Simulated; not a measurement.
# Si on a Ti(100) slab cut from the P6/mmm phase: a line through a two-coordinate scan, part 4 of 4

How does the energy of Si on a Ti(100) slab cut from the P6/mmm phase (6 atoms of substrate and one adsorbate in a 1 × 1 cell) vary with position of Si7 along the second surface vector, from above Ti6, at position of Si7 along the first surface vector, from above Ti6 = 0.167?

DFT PBE, scalar-relativistic, plane waves, PAW.

### Step 8. Grid point (1/6, 5/10) of the map's two axes

input.yaml

```yaml
crystal:
  lattice:
    - [2.8319727849, 0.0, 0.0]
    - [0.0, 4.5793473376, 0.0]
    - [0.0, 0.0, 22.0506931396]
  atoms:
    - { symbol: Ti, position: [0.5, 0.0, 0.1814001934] }
    - { symbol: Ti, position: [0.0, 0.5, 0.2413504045] }
    - { symbol: Ti, position: [0.5, 0.0, 0.3013006156] }
    - { symbol: Ti, position: [0.5, 0.5, 0.3625816749] }
    - { symbol: Ti, position: [0.0, 0.0, 0.4208168374] }
    - { symbol: Ti, position: [0.5, 0.5, 0.478474444] }
    - { symbol: Si, position: [0.6666666667, 1.0, 0.5243223634] }
basis:
  ecutwfc: 420
kpoints:
  mp_grid: { grid: [9, 6, 1] }
hamiltonian:
  xc: pbe
  pseudopotentials: { kind: paw, paw: { folder: soft_1 } }
scf:
  occupations: { method: gaussian, width: 0.1 }
output:
  forces: true
  eigenvalues: true
relax:
  adjacent_minimum: "off"
  f_tol: 0.025
  max_steps: 16
  constraints: [{ sites: [0, 1, 2, 3, 4, 5] }, { sites: [6], fix: xy }]
efield:
  axis: 3
  dipole_correction: true
  ramp_width: 0.04
```

Started as:

```
dft run input.yaml --threads 2 --pin off --max-ram 6144MiB --backend cpu --events-out ev --progress --plain --runs-dir out
```

Log:

```text
Warning: RAYON_NUM_THREADS=2 ignored (pool sized by the plan → 2); use --threads N
Engine: dft, aarch64-unknown-linux-gnu
Pseudopotentials: kind: paw
Pseudopotential: Ti, paw, valence charge 12, recommended cutoff 420 eV (normal), <dir>
Pseudopotential: Si, paw, valence charge 4, recommended cutoff 420 eV (normal), <dir>
Functional definition: PBE
  parameter kappa = 0.804
  parameter beta = 0.06672455060314922
  exchange = pbe_x(kappa = kappa, mu = beta*pi^2/3)
  correlation = pbe_c(beta = beta)
Crystal: 7 atoms, lattice volume = 285.966 Å³
Basis set: ecut = 420 eV, 5575 PW (Γ), exchange–correlation on 40×64×300 points (8 copies of the dense FFT grid, shifted against one another)
Bands: 46, of which v1, the nominal top of the filled ones, is band 38 counted from 1 (37 counted from 0)
Symmetry: 2 space group operations
Space group: Pm (ITA 6), of the structure as read, at distance tolerance 6.6e-5 Å
k-points: 20 of 54 (time reversal used)
Non-local potential: Ti, projectors of the file, l = 0: 3, l = 1: 2, l = 2: 3, l = 3: 1
Non-local potential: Si, projectors of the file, l = 0: 2, l = 1: 2, l = 2: 1
PAW form: soft (Blöchl's): semilocal exchange-correlation on the pseudo side does not see the compensation charge
PAW one-centre angular grid: Ti, 590 points (default); XC on 64 Gauss nodes
PAW one-centre angular grid: Si, 110 points (default); XC on 64 Gauss nodes
Initial density: superposition of atomic densities (neutral atoms: chi_scale 0, normalization atom)
Initial wavefunctions: pseudopotential atomic-orbital guess
Functional: x = pbe(κ = 0.804, μ = 0.2195149727645171), c = pbe(β = 0.06672455060314922)
SCF iter   1: F=—  HF=-15636.733727 eV  |F-HF|=—  |Δ(HF+E_count)|=         —  Δρ=5.48e-2  dr2=1.03e2  ethr=3.10e-3  p=-0.000 e·Å  D=-1.98e-7 V/Å  ΔV_dip=0.00 eV  dr2_dipole=1.04e1  V_vac-E_F(+/−)=8.09/8.09 eV  ⟨swp⟩=9.6  Hψ=4681  notcnv=0
efield: sawtooth ramp at fractional position 0.8329 (placed from the atoms, in the widest stretch of the axis that holds none; the zero of the levels goes with the place), width 0.0400; the density the first Hamiltonian is built on has a dipole p = -0.000 e·Å; the dipole correction subtracts the counter field D = -1.98e-7 V/Å, which shifts the + side's vacuum level by +0.00 eV against the − side's; the planar-averaged density in the ramp window peaks in size at 6.7e-7 e/Å³
preconditioner: auto → LDOS  [metal: Δε(μ)=0.010 eV  Ē_g=3.027 eV  σ=0.100 eV  W_gap=0.05  n_scr=36 (ndim 8)  ℏωp=11.6 eV  f_vac=0.490  D(μ)=9.81/eV (n_scr^D=60)  β→1.0]
SCF iter   2: F=—  HF=-15633.716225 eV  |F-HF|=—  |Δ(HF+E_count)|=    3.02e0  Δρ=5.67e-2  dr2=8.17e1  ethr=3.10e-3  p=-0.290 e·Å  D=-1.84e-1 V/Å  ΔV_dip=4.05 eV  dr2_dipole=2.75e1  V_vac-E_F(+/−)=4.72/0.67 eV  ⟨swp⟩=8.4  Hψ=4179  notcnv=0  defer=23
SCF iter   3: F=—  HF=-15631.347204 eV  |F-HF|=—  |Δ(HF+E_count)|=    2.37e0  Δρ=1.36e-2  dr2=1.95e0  ethr=3.10e-3  p=-0.040 e·Å  D=-2.55e-2 V/Å  ΔV_dip=0.56 eV  dr2_dipole=1.01e0  V_vac-E_F(+/−)=4.99/4.43 eV  ⟨swp⟩=5.9  Hψ=2523  notcnv=0  defer=27
SCF iter   4: F=—  HF=-15631.295035 eV  |F-HF|=—  |Δ(HF+E_count)|=   5.22e-2  Δρ=6.04e-3  dr2=6.46e-1  ethr=2.57e-3  p=-0.075 e·Å  D=-4.72e-2 V/Å  ΔV_dip=1.04 eV  dr2_dipole=2.11e-1  V_vac-E_F(+/−)=5.26/4.22 eV  ⟨swp⟩=3.6  Hψ=1587  notcnv=0  defer=23
SCF iter   5: F=—  HF=-15631.262086 eV  |F-HF|=—  |Δ(HF+E_count)|=   3.29e-2  Δρ=2.23e-3  dr2=3.18e-2  ethr=8.50e-4  p=-0.108 e·Å  D=-6.80e-2 V/Å  ΔV_dip=1.50 eV  dr2_dipole=4.63e-3  V_vac-E_F(+/−)=5.08/3.58 eV  ⟨swp⟩=4.6  Hψ=1473  notcnv=0  defer=22
SCF iter   6: F=—  HF=-15631.266579 eV  |F-HF|=—  |Δ(HF+E_count)|=   4.49e-3  Δρ=1.47e-3  dr2=4.05e-2  ethr=4.19e-5  p=-0.123 e·Å  D=-7.77e-2 V/Å  ΔV_dip=1.71 eV  dr2_dipole=1.56e-2  V_vac-E_F(+/−)=5.05/3.34 eV  ⟨swp⟩=2.7  Hψ=1308  notcnv=0  defer=17
SCF iter   7: F=—  HF=-15631.266288 eV  |F-HF|=—  |Δ(HF+E_count)|=   2.91e-4  Δρ=4.34e-4  dr2=2.53e-3  ethr=4.19e-5  p=-0.121 e·Å  D=-7.67e-2 V/Å  ΔV_dip=1.69 eV  dr2_dipole=1.20e-3  V_vac-E_F(+/−)=5.05/3.36 eV  ⟨swp⟩=1.4  Hψ=932  notcnv=0  defer=16
SCF iter   8: F=—  HF=-15631.266343 eV  |F-HF|=—  |Δ(HF+E_count)|=   5.46e-5  Δρ=1.78e-4  dr2=5.66e-5  ethr=3.33e-6  p=-0.119 e·Å  D=-7.56e-2 V/Å  ΔV_dip=1.67 eV  dr2_dipole=1.99e-10  V_vac-E_F(+/−)=5.05/3.38 eV  ⟨swp⟩=2.2  Hψ=1172  notcnv=0  defer=16
SCF iter   9: F=-15631.266412 eV  HF=-15631.266398 eV  |F-HF|=1.44e-5  |Δ(HF+E_count)|=   5.49e-5  Δρ=7.78e-5  dr2=8.82e-6  ethr=2.06e-8  p=-0.119 e·Å  D=-7.53e-2 V/Å  ΔV_dip=1.66 eV  dr2_dipole=6.27e-8  V_vac-E_F(+/−)=5.05/3.39 eV  ⟨swp⟩=19.9  Hψ=5608  notcnv=0
SCF 1 converged in 9 iterations: F = -15631.266412 eV  dr2 = 8.82e-6
relax step   1: F+E_penalty+E_count = -15631.26641196 eV  Δ(F+E_penalty+E_count) = +0.000e0 eV  max|allowed force component| = 6.586e-1 eV/Å  Δτ_max = 0.0000 Å  (9 SCF iters, dr2 threshold 1.56e-5 eV, accepted)
Initial density: handed on by an earlier stage of this run
Initial wavefunctions: those handed on with the density
iter 1 solved again at ethr=2.95e-4 eV; its pass at ethr=3.10e-3 eV (dr2=2.25e-1 eV) is discarded
SCF iter   1: F=—  HF=-15631.303102 eV  |F-HF|=—  |Δ(HF+E_count)|=         —  Δρ=2.97e-3  dr2=2.13e-1  ethr=2.95e-4  p=-0.119 e·Å  D=-7.53e-2 V/Å  ΔV_dip=1.66 eV  dr2_dipole=5.51e-2  V_vac-E_F(+/−)=5.03/3.37 eV  ⟨swp⟩=1.0  Hψ=2515  notcnv=0  defer=15
efield: sawtooth ramp at fractional position 0.8329 (handed on by an earlier solve), width 0.0400; the density the first Hamiltonian is built on has a dipole p = -0.119 e·Å; the dipole correction subtracts the counter field D = -7.53e-2 V/Å, which shifts the + side's vacuum level by +1.66 eV against the − side's; the planar-averaged density in the ramp window peaks in size at 2.0e-6 e/Å³
preconditioner: auto → LDOS  [metal: Δε(μ)=0.019 eV  Ē_g=2.613 eV  σ=0.100 eV  W_gap=0.11  n_scr=36 (ndim 8)  ℏωp=11.6 eV  f_vac=0.502  D(μ)=9.42/eV (n_scr^D=60)  β→1.0]
SCF iter   2: F=—  HF=-15631.297516 eV  |F-HF|=—  |Δ(HF+E_count)|=   5.59e-3  Δρ=1.69e-3  dr2=2.02e-2  ethr=2.80e-4  p=-0.124 e·Å  D=-7.83e-2 V/Å  ΔV_dip=1.73 eV  dr2_dipole=1.11e-3  V_vac-E_F(+/−)=5.11/3.39 eV  ⟨swp⟩=2.0  Hψ=1064  notcnv=0  defer=15
SCF iter   3: F=—  HF=-15631.295960 eV  |F-HF|=—  |Δ(HF+E_count)|=   1.56e-3  Δρ=5.59e-4  dr2=4.11e-3  ethr=2.65e-5  p=-0.119 e·Å  D=-7.51e-2 V/Å  ΔV_dip=1.66 eV  dr2_dipole=3.87e-4  V_vac-E_F(+/−)=5.04/3.38 eV  ⟨swp⟩=2.5  Hψ=1222  notcnv=0  defer=15
SCF iter   4: F=—  HF=-15631.295679 eV  |F-HF|=—  |Δ(HF+E_count)|=   2.81e-4  Δρ=1.09e-4  dr2=2.04e-4  ethr=5.40e-6  p=-0.119 e·Å  D=-7.56e-2 V/Å  ΔV_dip=1.67 eV  dr2_dipole=5.49e-5  V_vac-E_F(+/−)=5.05/3.38 eV  ⟨swp⟩=2.0  Hψ=1156  notcnv=0  defer=15
SCF iter   5: F=-15631.295663 eV  HF=-15631.295673 eV  |F-HF|=9.37e-6  |Δ(HF+E_count)|=   6.10e-6  Δρ=3.46e-5  dr2=1.10e-5  ethr=3.57e-8  p=-0.119 e·Å  D=-7.56e-2 V/Å  ΔV_dip=1.67 eV  dr2_dipole=1.82e-6  V_vac-E_F(+/−)=5.05/3.38 eV  ⟨swp⟩=12.9  Hψ=4432  notcnv=0
SCF 2 converged in 5 iterations: F = -15631.295663 eV  dr2 = 1.10e-5
relax step   2: F+E_penalty+E_count = -15631.29566344 eV  Δ(F+E_penalty+E_count) = -2.925e-2 eV  max|allowed force component| = 1.190e-1 eV/Å  Δτ_max = 0.0771 Å  (5 SCF iters, dr2 threshold 2.71e-5 eV, accepted)
SCF iter   1: F=—  HF=-15631.297179 eV  |F-HF|=—  |Δ(HF+E_count)|=         —  Δρ=7.34e-4  dr2=1.42e-2  ethr=1.77e-4  p=-0.119 e·Å  D=-7.56e-2 V/Å  ΔV_dip=1.67 eV  dr2_dipole=4.03e-3  V_vac-E_F(+/−)=5.05/3.38 eV  ⟨swp⟩=1.6  Hψ=1329  notcnv=0  defer=9
efield: sawtooth ramp at fractional position 0.8329 (handed on by an earlier solve), width 0.0400; the density the first Hamiltonian is built on has a dipole p = -0.119 e·Å; the dipole correction subtracts the counter field D = -7.56e-2 V/Å, which shifts the + side's vacuum level by +1.67 eV against the − side's; the planar-averaged density in the ramp window peaks in size at 1.8e-6 e/Å³
preconditioner: auto → LDOS  [metal: Δε(μ)=0.021 eV  Ē_g=2.611 eV  σ=0.100 eV  W_gap=0.12  n_scr=36 (ndim 8)  ℏωp=11.6 eV  f_vac=0.501  D(μ)=9.71/eV (n_scr^D=60)  β→1.0]
SCF iter   2: F=—  HF=-15631.296889 eV  |F-HF|=—  |Δ(HF+E_count)|=   2.90e-4  Δρ=3.65e-4  dr2=8.18e-4  ethr=1.87e-5  p=-0.120 e·Å  D=-7.61e-2 V/Å  ΔV_dip=1.68 eV  dr2_dipole=7.89e-5  V_vac-E_F(+/−)=5.06/3.38 eV  ⟨swp⟩=1.9  Hψ=1123  notcnv=0  defer=8
SCF iter   3: F=—  HF=-15631.296808 eV  |F-HF|=—  |Δ(HF+E_count)|=   8.08e-5  Δρ=1.49e-4  dr2=2.18e-4  ethr=1.08e-6  p=-0.119 e·Å  D=-7.55e-2 V/Å  ΔV_dip=1.66 eV  dr2_dipole=1.36e-5  V_vac-E_F(+/−)=5.05/3.38 eV  ⟨swp⟩=3.1  Hψ=1533  notcnv=0  defer=8
SCF iter   4: F=—  HF=-15631.296789 eV  |F-HF|=—  |Δ(HF+E_count)|=   1.89e-5  Δρ=5.51e-5  dr2=3.78e-5  ethr=2.87e-7  p=-0.119 e·Å  D=-7.56e-2 V/Å  ΔV_dip=1.67 eV  dr2_dipole=4.92e-6  V_vac-E_F(+/−)=5.05/3.38 eV  ⟨swp⟩=1.9  Hψ=1119  notcnv=0  defer=8
SCF iter   5: F=—  HF=-15631.296787 eV  |F-HF|=—  |Δ(HF+E_count)|=   1.46e-6  Δρ=1.08e-5  dr2=1.61e-6  ethr=4.98e-8  p=-0.120 e·Å  D=-7.56e-2 V/Å  ΔV_dip=1.67 eV  dr2_dipole=3.82e-7  V_vac-E_F(+/−)=5.05/3.38 eV  ⟨swp⟩=2.0  Hψ=1047  notcnv=0  defer=8
SCF iter   6: F=-15631.296787 eV  HF=-15631.296787 eV  |F-HF|=1.77e-8  |Δ(HF+E_count)|=   9.12e-8  Δρ=2.69e-6  dr2=6.08e-8  ethr=1.16e-9  p=-0.120 e·Å  D=-7.56e-2 V/Å  ΔV_dip=1.67 eV  dr2_dipole=1.31e-8  V_vac-E_F(+/−)=5.05/3.38 eV  ⟨swp⟩=11.2  Hψ=3678  notcnv=0
SCF 3 converged in 6 iterations: F = -15631.296787 eV  dr2 = 6.08e-8
relax step   3: F+E_penalty+E_count = -15631.29678743 eV  Δ(F+E_penalty+E_count) = -1.124e-3 eV  max|allowed force component| = 1.852e-3 eV/Å  Δτ_max = 0.0194 Å  (6 SCF iters, dr2 threshold 8.85e-7 eV, accepted)
iter 1 solved again at ethr=9.46e-11 eV; its pass at ethr=3.10e-3 eV (dr2=7.19e-8 eV) is discarded
SCF iter   1: F=—  HF=-15631.296812 eV  |F-HF|=—  |Δ(HF+E_count)|=         —  Δρ=2.87e-6  dr2=7.22e-8  ethr=9.46e-11  p=-0.120 e·Å  D=-7.56e-2 V/Å  ΔV_dip=1.67 eV  dr2_dipole=1.80e-8  V_vac-E_F(+/−)=5.05/3.38 eV  ⟨swp⟩=1.4  Hψ=2331  notcnv=0
efield: sawtooth ramp at fractional position 0.8329 (handed on by an earlier solve), width 0.0400; the density the first Hamiltonian is built on has a dipole p = -0.120 e·Å; the dipole correction subtracts the counter field D = -7.56e-2 V/Å, which shifts the + side's vacuum level by +1.67 eV against the − side's; the planar-averaged density in the ramp window peaks in size at 2.0e-6 e/Å³
preconditioner: auto → LDOS  [metal: Δε(μ)=0.018 eV  Ē_g=2.611 eV  σ=0.100 eV  W_gap=0.10  n_scr=36 (ndim 8)  ℏωp=11.6 eV  f_vac=0.501  D(μ)=9.79/eV (n_scr^D=60)  β→1.0]
SCF iter   2: F=-15631.296787 eV  HF=-15631.296787 eV  |F-HF|=4.36e-9  |Δ(HF+E_count)|=   2.43e-5  Δρ=1.73e-6  dr2=1.19e-8  ethr=9.46e-11  p=-0.120 e·Å  D=-7.56e-2 V/Å  ΔV_dip=1.67 eV  dr2_dipole=1.03e-9  V_vac-E_F(+/−)=5.05/3.38 eV  ⟨swp⟩=5.2  Hψ=3171  notcnv=0
SCF 4 converged in 2 iterations: F = -15631.296787 eV  dr2 = 1.19e-8
relax step   4: F+E_penalty+E_count = -15631.29678748 eV  Δ(F+E_penalty+E_count) = -5.562e-8 eV  max|allowed force component| = 1.969e-3 eV/Å  Δτ_max = 0.0000 Å  (2 SCF iters, accepted)
SCF converged after 2 iterations
Free energy (F): -15631.296787 eV
Harris-Foulkes:  -15631.296787 eV  (|F-HF|=4.36e-9)
Internal energy: -15631.247825 eV  (E = F + TS)
E sigma→0 (E₀):  -15631.272306 eV
Entropy (-TS):   -0.048963 eV (-6.995 meV/atom)
Fermi energy:    2.928218 eV
Dipole field:    D = -0.075613 V/Å  (p = -0.119495 e·Å, saw-weighted, corrected)
Work function:   Φ+ = 5.0509 eV   Φ− = 3.3836 eV
Levels:          The Fermi level and band energies are counted from a zero that moves with the ramp; work functions are not
--- Per-component energies (eV) ---
  E_band       = -1698.425147
  E_kinetic    = 1722.815692
  E_local      = -62345.763713  (includes V_loc(G=0)·N_el)
  E_nonlocal   = 387.626061
  E_hartree    = 30249.578744
  E_xc         = -749.884187
  E_vxc        = -915.597988  (∫ρ·V_xc dr)
  E_paw        = -6764.685386  (= ΣΔE_a)
  E_vpaw       = -1045.210721  (= ΣTr[D̂ρ^β])
  E_aug_tail   = -0.000432  (compensation charges beyond the density's cutoff)
  E_efield     = 0.004518  (sawtooth field / dipole correction)
  E_vefield    = -1.444137  (∫n·V_field dr)
  E_ewald      = 21869.060879
  E_smearing   = -0.048963  (= −TS)
  E_closure    = 0.000000  (closes the sum)
  Σ components = -15631.296787   (vs F -15631.296787, Δ=0.00e0)
--- Forces (eV/Å), atoms counted from 1 ---
  atom   1  Ti    -0.00288639     0.00000000     0.34909997
  atom   2  Ti     0.00198781     0.00000000     0.08835680
  atom   3  Ti     0.02066313     0.00000000    -0.38047250
  atom   4  Ti    -0.00191968     0.00000000    -0.40830639
  atom   5  Ti     0.31003264     0.00000000    -0.41850931
  atom   6  Ti    -0.67419225     0.00000000     0.77175113
  atom   7  Si     0.34631730     0.00000000    -0.00196879
  max |Σ_I F_I| component: 4.91e-5 eV/Å
--- Band table (eV; the first three rows and the last of 20) ---
  k-point 0: bands = ["-53.9947", "-53.8821", "-53.8550", "-53.7785", "-53.6292", "-53.5011", "-30.4897", "-30.3820", "-30.3336", "-30.3037", "-30.1829", "-30.1466", "-30.1324", "-29.9936", "-29.9208", "-29.9094", "-29.8426", "-29.8324", "-29.7983", "-29.7428", "-29.6821", "-29.6342", "-29.5907", "-29.5518", "-5.8155", "-2.5020", "-1.0975", "0.3032", "0.6201", "0.9942", "1.0228", "1.4689", "1.7804", "2.1471", "2.2101", "2.4059", "2.7179", "2.8659", "3.0785", "3.1489", "3.2915", "3.4899", "3.7494", "3.9603", "4.0983", "4.3669"]
  k-point 1: bands = ["-53.9927", "-53.8832", "-53.8503", "-53.7827", "-53.6245", "-53.5074", "-30.5029", "-30.3676", "-30.3469", "-30.2842", "-30.2100", "-30.1543", "-30.0852", "-29.9837", "-29.9279", "-29.9153", "-29.8437", "-29.8286", "-29.8067", "-29.7465", "-29.6825", "-29.6280", "-29.5949", "-29.5627", "-5.7023", "-2.2923", "-1.0049", "0.2012", "0.2994", "0.9101", "1.0314", "1.4843", "1.8579", "2.1309", "2.2121", "2.5745", "2.6501", "2.8160", "3.0623", "3.2979", "3.3064", "3.4091", "3.7153", "3.9118", "4.1889", "4.3077"]
  k-point 2: bands = ["-53.9885", "-53.8859", "-53.8381", "-53.7937", "-53.6130", "-53.5220", "-30.5231", "-30.4067", "-30.3082", "-30.2470", "-30.2180", "-30.1307", "-30.0770", "-29.9770", "-29.9421", "-29.9014", "-29.8527", "-29.8402", "-29.8125", "-29.7577", "-29.6825", "-29.6171", "-29.6040", "-29.5781", "-5.4489", "-1.7139", "-0.8549", "-0.3139", "0.1158", "0.4776", "0.7692", "1.7651", "1.9629", "2.2702", "2.3725", "2.4373", "2.8342", "2.9065", "3.0681", "3.2278", "3.3002", "3.4067", "3.5579", "3.5870", "4.1838", "4.2165"]
  k-point 19: bands = ["-53.9334", "-53.8346", "-53.7747", "-53.7495", "-53.5530", "-53.4782", "-30.4439", "-30.3899", "-30.3731", "-30.3234", "-30.2849", "-30.2659", "-30.1861", "-30.1559", "-30.1243", "-30.0762", "-30.0687", "-29.9774", "-29.9450", "-29.9359", "-29.8981", "-29.8789", "-29.5757", "-29.5504", "-2.4697", "-0.3253", "0.6650", "0.7464", "0.9883", "1.0825", "1.5847", "1.7698", "1.9843", "2.0904", "2.1222", "2.2040", "2.5062", "2.8695", "3.1016", "3.5408", "3.5740", "3.6256", "3.7420", "3.8102", "3.8901", "4.0502"]
--- Relaxed structure (4 steps of the walk, 4 accepted, 0 SCFs on fresh bases) ---
  F+E_penalty+E_count = -15631.29678748 eV   max|allowed force component| = 1.969e-3 eV/Å
  atoms:
    - { symbol: Ti, position: [0.49999999999999994, 0.0, 0.18140019339999994] }
    - { symbol: Ti, position: [0.0, 0.4999999999999999, 0.24135040449999995] }
    - { symbol: Ti, position: [0.49999999999999994, 0.0, 0.30130061559999993] }
    - { symbol: Ti, position: [0.49999999999999994, 0.4999999999999999, 0.36258167489999993] }
    - { symbol: Ti, position: [0.0, 0.0, 0.4208168373999999] }
    - { symbol: Ti, position: [0.49999999999999994, 0.4999999999999999, 0.47847444399999994] }
    - { symbol: Si, position: [0.6666666667, 0.9999999999999998, 0.5287004144156612] }
```

Run time: 96 s. Hardware: 2 threads of Arm Neoverse N1, shared host; peak memory 0.57 GiB.

The steps of the relaxation:

| step | E - E(step 1) (eV/cell) | largest force component (eV/Å) |
| --- | --- | --- |
| 1 | 0.0000 | 0.6586 |
| 2 | -0.0293 | 0.1190 |
| 3 | -0.0304 | 0.0019 |
| 4 | -0.0304 | 0.0020 |

Step 1 is the start.

From the log: work function 5.05 eV (top face), 3.38 eV (bottom face); dipole along +c -0.119 e·Å per cell.

### Step 9. The line in numbers

What follows sums up all 4 parts.

| position of Si7 along the second surface vector, from above Ti6 | step | energy (eV) | slope (eV per unit fraction) | height above the surface (Å) | work function of the top face (eV) | dipole moment (e·Å) |
| --- | --- | --- | --- | --- | --- | --- |
| 0.0 | 3 | 2.06 | 0.0 | 2.44 | 5.102 | −0.121 |
| 0.1 | 4 | 2.01 | −1.1 | 2.39 | 5.069 | −0.119 |
| 0.2 | 5 | 1.84 | −2.5 | 2.22 | 4.998 | −0.115 |
| 0.3 | 6 | 1.46 | −5.6 | 1.89 | 4.938 | −0.112 |
| 0.4 | 7 | 0.57 | −10.9 | 1.29 | 4.931 | −0.111 |
| 0.5 | 8 | 0.00 | 0.0 | 1.11 | 5.051 | −0.119 |
| 0.6 | – | 0.57 | 10.9 | 1.29 | 4.931 | −0.111 |
| 0.7 | – | 1.46 | 5.6 | 1.89 | 4.938 | −0.112 |
| 0.8 | – | 1.84 | 2.5 | 2.22 | 4.998 | −0.115 |
| 0.9 | – | 2.01 | 1.1 | 2.39 | 5.069 | −0.119 |

Energies count from the lowest point of the line. Rows without a step come from runs not printed here or follow by symmetry. Slopes come from the forces (and the stress, where the cell changes), not from differences of energies.

**Reading.** Along the line the energy is lowest at 0.5. Energies and slopes round the minimum, fitted together, put the minimum at 0.50, with a curvature of about 120 eV per (unit fraction)². The highest point computed, at 0.0, lies 2.06 eV above the lowest. This is one cut through a surface in two coordinates; the map's lowest point lies off it.
